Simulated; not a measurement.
# InSbO4: a closer look at a trial structure

Aim: for this structure of InSbO4, compute bands, density of states and charges, tighten the relaxation and test it by its phonons.

Computed with an electronic-structure code (DFT PBE, scalar-relativistic, plane waves, PAW, unless a step's input says otherwise).

2 further runs of the same task are left out: 2 that didn't finish.

**1. The system as given**

Symmetry: Cmmm, No. 65, orthorhombic system. Conventional cell: a = 6.734 Å, b = 7.087 Å, c = 3.227 Å, α = 90.00°, β = 90.00°, γ = 90.00°. In (site symmetry mmm) is surrounded by 6 O at 2.13 to 2.25 Å. Sb (site symmetry mmm) is surrounded by 6 O at 1.97 to 2.07 Å. O (site symmetry 2mm) has 1 Sb at 1.97 Å and 2 In at 2.13 Å as nearest neighbours. O (site symmetry m2m) has 2 Sb at 2.07 Å and 1 In at 2.25 Å as nearest neighbours.

Structure file:

```
CELL_PARAMETERS angstrom
3.36697 -3.54348 0.00000
3.36697 3.54348 0.00000
0.00000 0.00000 3.22732
ATOMIC_POSITIONS crystal
In 0.50000 0.50000 0.00000
Sb 0.00000 0.00000 0.50000
O 0.29307 0.29307 0.50000
O 0.70693 0.70693 0.50000
O 0.81787 0.18213 0.00000
O 0.18213 0.81787 0.00000
```

The cell was relaxed beforehand at this level, from a database cell with other species swapped in; it is a trial structure. At a tolerance of 0.02 Å it has space group Cmmm (No. 65); it has 12.83 Å³/atom, an uncorrected energy of -1.43 eV/atom over the elements.

**2. Electronic structure at the relaxed geometry**

File input.yaml:

```yaml
crystal:
  lattice:
    - [3.3669709454, -3.5434831875, 0.0]
    - [3.3669709454, 3.5434831875, 0.0]
    - [0.0, 0.0, 3.2273190413]
  atoms:
    - { symbol: In, position: [0.5, 0.5, 0.0] }
    - { symbol: Sb, position: [0.0, 0.0, 0.5] }
    - { symbol: O, position: [0.2930685578, 0.2930685578, 0.5] }
    - { symbol: O, position: [0.7069314422, 0.7069314422, 0.5] }
    - { symbol: O, position: [0.8178685096, 0.1821314904, 0.0] }
    - { symbol: O, position: [0.1821314904, 0.8178685096, 0.0] }
basis:
  ecutwfc: 420
kpoints:
  mp_grid: { grid: [8, 8, 12] }
  band_path:
    path:
      - [[0.0, 0.0, 0.0], [-0.5, 0.5, 0.0], [-0.47571374, 0.52428626, 0.0]]
      - [[0.47571374, 0.47571374, 0.0], [0.0, 0.0, 0.0], [0.0, 0.0, 0.5], [0.47571374, 0.47571374, 0.5]]
      - [[-0.47571374, 0.52428626, 0.5], [-0.5, 0.5, 0.5], [-0.5, 0.5, 0.0]]
      - [[0.0, 0.0, 0.0], [0.0, 0.5, 0.0], [0.0, 0.5, 0.5], [0.0, 0.0, 0.5], [-0.5, 0.5, 0.5]]
    npoints: 14
hamiltonian:
  xc: pbe
scf:
  occupations: { method: gaussian, width: 0.02 }
  n_extra_bands: 15
output:
  forces: true
  stress: true
  eigenvalues: true
  populations: true
  dos: { projected: true, de: 0.02, nscf_kmesh: { grid: [12, 12, 18] } }
  bader: true
```

Started as:

```
> dft run input.yaml --threads 1 --pin off --max-ram 2560MiB --backend cpu --events-out ev --progress --plain --runs-dir out
```

The log of the run:

```text
Warning: RAYON_NUM_THREADS=1 ignored (pool sized by the plan → 1); use --threads N
scf.n_extra_bands = 15 over 26 filled bands (N_el = 52.0): the run solves 41 bands
Engine: dft, aarch64-unknown-linux-gnu
Pseudopotentials: kind: paw
Pseudopotential: In, paw, valence charge 13, recommended cutoff 420 eV (normal), In.paw
Pseudopotential: Sb, paw, valence charge 15, recommended cutoff 420 eV (normal), Sb.paw
Pseudopotential: O, paw, valence charge 6, recommended cutoff 420 eV (normal), O.paw
Functional definition: PBE
  parameter kappa = 0.804
  parameter beta = 0.06672455060314922
  exchange = pbe_x(kappa = kappa, mu = beta*pi^2/3)
  correlation = pbe_c(beta = beta)
Crystal: 6 atoms, lattice volume = 77.009 Å³
Basis set: ecut = 420 eV, 1511 PW (Γ), exchange–correlation on 72×72×48 points (8 copies of the dense FFT grid, shifted against one another)
Bands: 41, of which v1, the nominal top of the filled ones, is band 26 counted from 1 (25 counted from 0)
Symmetry: 8 space group operations
Space group: Cmmm (ITA 65), of the structure as read, at distance tolerance 4.3e-5 Å
k-points: 147 of 768
Non-local potential: In, projectors of the file, l = 0: 2, l = 1: 2, l = 2: 2, l = 3: 2
Non-local potential: Sb, projectors of the file, l = 0: 2, l = 1: 2, l = 2: 2, l = 3: 2
Non-local potential: O, projectors of the file, l = 0: 2, l = 1: 2, l = 2: 1
PAW form: soft (Blöchl's): semilocal exchange-correlation on the pseudo side does not see the compensation charge
PAW one-centre angular grid: In, 590 points (default); XC on 64 Gauss nodes
PAW one-centre angular grid: Sb, 590 points (default); XC on 64 Gauss nodes
PAW one-centre angular grid: O, 110 points (default); XC on 64 Gauss nodes
Initial density: superposition of atomic densities (neutral atoms: chi_scale 0, normalization atom), corrected by the library's trained network
Initial wavefunctions: pseudopotential atomic-orbital guess
Functional: x = pbe(κ = 0.804, μ = 0.2195149727645171), c = pbe(β = 0.06672455060314922)
SCF iter   1: F=—  HF=-14350.797943 eV  |F-HF|=—  |Δ(HF+E_count)|=         —  Δρ=1.83e-3  dr2=2.00e-3  ethr=1.77e-3  ⟨swp⟩=6.0  Hψ=28290  notcnv=0  defer=545
preconditioner: auto → Resta (q_TF=auto, 2.555 Å⁻¹)  ε∞=2.7  [insulator: Δε(μ)=0.415 eV  Ē_g=23.193 eV  σ=0.020 eV  W_gap=1.00  n_scr=18 (ndim 8)  ℏωp=30.5 eV  f_vac=0.048  D(μ)=0.00/eV (n_scr^D=0)  ε∞_Penn≈2.7]
SCF iter   2: F=—  HF=-14350.798245 eV  |F-HF|=—  |Δ(HF+E_count)|=   3.02e-4  Δρ=1.04e-3  dr2=4.56e-4  ethr=3.84e-6  ⟨swp⟩=2.0  Hψ=11585  notcnv=0  defer=1328
SCF iter   3: F=—  HF=-14350.798415 eV  |F-HF|=—  |Δ(HF+E_count)|=   1.70e-4  Δρ=4.77e-4  dr2=1.39e-4  ethr=8.77e-7  ⟨swp⟩=2.0  Hψ=6297  notcnv=0  defer=1328
SCF iter   4: F=—  HF=-14350.798455 eV  |F-HF|=—  |Δ(HF+E_count)|=   4.00e-5  Δρ=1.09e-4  dr2=5.75e-6  ethr=2.67e-7  ⟨swp⟩=2.0  Hψ=6358  notcnv=0  defer=1328
SCF iter   5: F=—  HF=-14350.798508 eV  |F-HF|=—  |Δ(HF+E_count)|=   5.35e-5  Δρ=3.25e-5  dr2=7.05e-7  ethr=1.11e-8  ⟨swp⟩=2.1  Hψ=8209  notcnv=0  defer=1328
SCF iter   6: F=-14350.798509 eV  HF=-14350.798509 eV  |F-HF|=3.11e-8  |Δ(HF+E_count)|=   4.27e-7  Δρ=1.28e-5  dr2=8.32e-8  ethr=1.92e-10  ⟨swp⟩=12.3  Hψ=34817  notcnv=0
SCF 1 converged in 6 iterations: F = -14350.798509 eV  dr2 = 8.32e-8
NSCF: frozen V_eff on 158 k-points
NSCF: frozen V_eff on 430 k-points
SCF converged after 6 iterations
Free energy (F): -14350.798509 eV
Harris-Foulkes:  -14350.798509 eV  (|F-HF|=3.11e-8)
Internal energy: -14350.798509 eV  (E = F + TS)
E sigma→0 (E₀):  -14350.798509 eV
Fermi energy:    8.491342 eV
--- Per-component energies (eV) ---
  E_band       = -189.933096
  E_kinetic    = 1154.123513
  E_local      = -3983.661944  (includes V_loc(G=0)·N_el)
  E_nonlocal   = 934.696604
  E_hartree    = 1619.561881
  E_xc         = -645.425546
  E_vxc        = -568.518162  (∫ρ·V_xc dr)
  E_paw        = -9378.373441  (= ΣΔE_a)
  E_vpaw       = -965.713121  (= ΣTr[D̂ρ^β])
  E_aug_tail   = 0.009742  (compensation charges beyond the density's cutoff)
  E_ewald      = -4051.729318
  E_smearing   = -0.000000  (= −TS)
  E_closure    = -0.000000  (closes the sum)
  Σ components = -14350.798509   (vs F -14350.798509, Δ=0.00e0)
--- Forces (eV/Å), atoms counted from 1 ---
  atom   1  In     0.00000000     0.00000000     0.00000000
  atom   2  Sb     0.00000000     0.00000000     0.00000000
  atom   3  O     -0.00191897     0.00000000     0.00000000
  atom   4  O      0.00191897     0.00000000     0.00000000
  atom   5  O      0.00000000    -0.00013545     0.00000000
  atom   6  O      0.00000000     0.00013545     0.00000000
  max |Σ_I F_I| component: 2.71e-20 eV/Å
--- Stress (GPa, compression-positive) ---
       -0.019225       0.000000       0.000000
        0.000000       0.003629       0.000000
        0.000000       0.000000      -0.000033
  P = ⅓ Tr σ = -0.0052 GPa (-0.052 kbar)
--- Band table (eV; the first three rows and the last of 147) ---
  k-point 0: bands = ["-20.5931", "-20.5131", "-20.4818", "-20.3932", "-20.3203", "-10.7928", "-8.7779", "-8.7439", "-8.5057", "-4.2762", "-4.2625", "-4.0234", "-3.9545", "-3.6919", "0.1163", "3.7096", "4.0918", "4.9509", "5.4420", "6.3258", "6.4216", "6.6479", "7.3582", "7.5788", "7.6744", "8.2913", "8.6914", "12.8096", "14.2168", "15.7493", "17.6813", "18.4321", "19.3833", "19.8451", "20.4744", "20.5253", "23.3053", "24.8980", "26.5274", "26.5587", "26.9244"]
  k-point 1: bands = ["-20.5853", "-20.5089", "-20.4912", "-20.3928", "-20.3227", "-10.7388", "-8.7696", "-8.7302", "-8.5013", "-4.2509", "-4.2101", "-4.0198", "-3.9685", "-3.7183", "0.0723", "3.7866", "3.9763", "4.9758", "5.4847", "6.1743", "6.1896", "6.3063", "7.0984", "7.5743", "7.7300", "8.2390", "9.2127", "13.1646", "14.3370", "15.9710", "17.3090", "18.7819", "19.3950", "19.8108", "20.4525", "20.4668", "23.1025", "24.2763", "25.4932", "26.1743", "27.0758"]
  k-point 2: bands = ["-20.5677", "-20.5167", "-20.4940", "-20.3918", "-20.3294", "-10.5806", "-8.8378", "-8.5976", "-8.4991", "-4.1807", "-4.0655", "-4.0099", "-4.0065", "-3.7936", "-0.0556", "3.7063", "4.0075", "4.9262", "5.5079", "5.6110", "5.7226", "6.0975", "6.5632", "7.5549", "7.7265", "8.0859", "10.1997", "14.0491", "14.6034", "16.5413", "16.8287", "19.2079", "19.4208", "19.7138", "20.2842", "20.4474", "22.7153", "23.3033", "24.4301", "24.7456", "27.2403"]
  k-point 146: bands = ["-20.6191", "-20.5379", "-20.3899", "-20.3869", "-20.3567", "-9.4221", "-9.1485", "-8.8043", "-8.0796", "-4.1753", "-4.0763", "-3.9520", "-3.8575", "-3.4385", "-1.0691", "1.8850", "2.7800", "4.0822", "5.3238", "5.7397", "6.1177", "6.2646", "7.3738", "7.4391", "7.4645", "7.5076", "11.7702", "13.3157", "16.5706", "17.2849", "17.6769", "18.6522", "18.7360", "19.7779", "20.4519", "21.3623", "22.4612", "22.6643", "24.0203", "24.3515", "24.7041"]
--- Löwdin populations: 6 sites ---
  site symbol       q [e]
     0     In     11.8188
     1     Sb     12.7797
     2      O      6.7891
     3      O      6.7891
     4      O      6.7860
     5      O      6.7860
  spilling = 0.004835 (of n_electrons = 52.000000)
--- Bader charges: 6 sites ---
  site symbol  charge [e]  shift [e]
     0     In      1.9452     0.0016
     1     Sb      2.8666     0.0130
     2      O     -1.2073     0.0039
     3      O     -1.2073     0.0039
     4      O     -1.1986     0.0034
     5      O     -1.1986     0.0034
  estimated error of the sums over rays = 2.3e-4 e
```

It took 2.5 min on 1 thread of Arm Neoverse V1, shared host; peak memory 0.93 GiB.

By site:

| atom | Löwdin electrons | Bader charge (e) | Bader volume (Å³) |
| --- | --- | --- | --- |
| In1 | 11.82 | +1.95 | 12.0 |
| Sb2 | 12.78 | +2.87 | 10.2 |
| O3 | 6.79 | -1.21 | 13.7 |
| O4 | 6.79 | -1.21 | 13.7 |
| O5 | 6.79 | -1.20 | 13.8 |
| O6 | 6.79 | -1.20 | 13.8 |

The Löwdin counts miss 0.25 of the 52 electrons, which the atomic orbitals do not span, so they are no charges.

From bands.tsv, the levels nearest the gap at the path's corners, in eV from the valence-band top:

```
point  band 23  band 24  band 25  band 26  band 27  band 28  band 29
    Γ    -0.93    -0.71    -0.62     0.00     0.40     4.52     5.92
    Y    -1.89    -1.31    -0.67    -0.48     3.06     5.34     5.70
   C0    -1.89    -1.31    -0.67    -0.48     3.06     5.32     5.69
   Σ0    -1.89    -1.31    -0.67    -0.48     3.06     5.32     5.69
    Γ    -0.93    -0.71    -0.62     0.00     0.40     4.52     5.92
    Z    -1.51    -1.49    -1.12    -1.02     4.48     6.53     9.00
   A0    -0.92    -0.86    -0.83    -0.79     3.49     5.04     8.26
   E0    -0.92    -0.86    -0.83    -0.79     3.49     5.04     8.26
    T    -0.92    -0.85    -0.83    -0.78     3.48     5.02     8.28
    Y    -1.89    -1.31    -0.67    -0.48     3.06     5.34     5.70
    Γ    -0.93    -0.71    -0.62     0.00     0.40     4.52     5.92
    S    -1.69    -0.72    -0.57    -0.47     2.88     4.35     5.76
    R    -1.09    -0.96    -0.93    -0.56     4.84     6.67     7.21
    Z    -1.51    -1.49    -1.12    -1.02     4.48     6.53     9.00
    T    -0.92    -0.85    -0.83    -0.78     3.48     5.02     8.28
```

Highest filled and lowest empty level along the path:

```
distance (1/Å)  highest filled (eV)  lowest empty (eV)
          0.00                 0.00               0.40
          0.25                -0.11               1.20
          0.51                -0.32               2.29
          0.76                -0.46               2.97
          0.89                -0.48               3.06
          0.91                -0.48               3.06
          0.92                -0.48               3.06
          0.93                -0.48               3.06
          1.12                -0.49               3.17
          1.38                -0.41               2.52
          1.63                -0.11               1.04
          1.89                -0.01               0.51
          2.17                -0.23               2.06
          2.45                -0.72               3.64
          2.72                -1.00               4.45
          2.98                -0.99               4.64
          3.24                -0.90               4.75
          3.49                -0.83               3.87
          3.68                -0.79               3.49
          3.69                -0.79               3.49
          3.71                -0.78               3.48
          3.72                -0.78               3.48
          3.87                -0.74               3.51
          4.14                -0.59               3.62
          4.42                -0.51               3.34
          4.70                -0.48               3.06
          4.84                -0.05               0.74
          5.02                -0.24               1.65
          5.21                -0.42               2.56
          5.41                -0.48               2.92
          5.69                -0.57               3.63
          5.97                -0.75               4.49
          6.25                -0.57               4.83
          6.45                -0.66               4.79
          6.64                -0.98               4.63
          6.82                -1.01               4.51
          7.02                -1.02               4.47
          7.28                -1.03               4.28
          7.53                -0.88               3.84
          7.78                -0.79               3.50
```

Counts of states by energy window (eV from the valence-band top), total and by projection:

```
from  to  total  Sb 5s  Sb 5p  O 2p
  -8  -7   0.76   0.24   0.01  0.36
  -7  -6   0.36   0.03   0.02  0.21
  -6  -5   2.16   0.02   0.31  1.47
  -5  -4   2.86   0.01   0.43  2.10
  -4  -3   2.71   0.01   0.20  2.11
  -3  -2   3.61   0.01   0.08  3.13
  -2  -1   5.56   0.01   0.04  5.24
  -1   0   4.84   0.00   0.01  4.70
   0   1   0.02   0.00   0.00  0.01
   1   2   0.12   0.03   0.00  0.04
   2   3   0.39   0.12   0.00  0.16
   3   4   0.86   0.31   0.01  0.38
   4   5   1.01   0.25   0.14  0.37
   5   6   1.40   0.04   0.34  0.31
```

A further 29 or so states lie below the table's range.

(Part 1 of 3 ends here.)
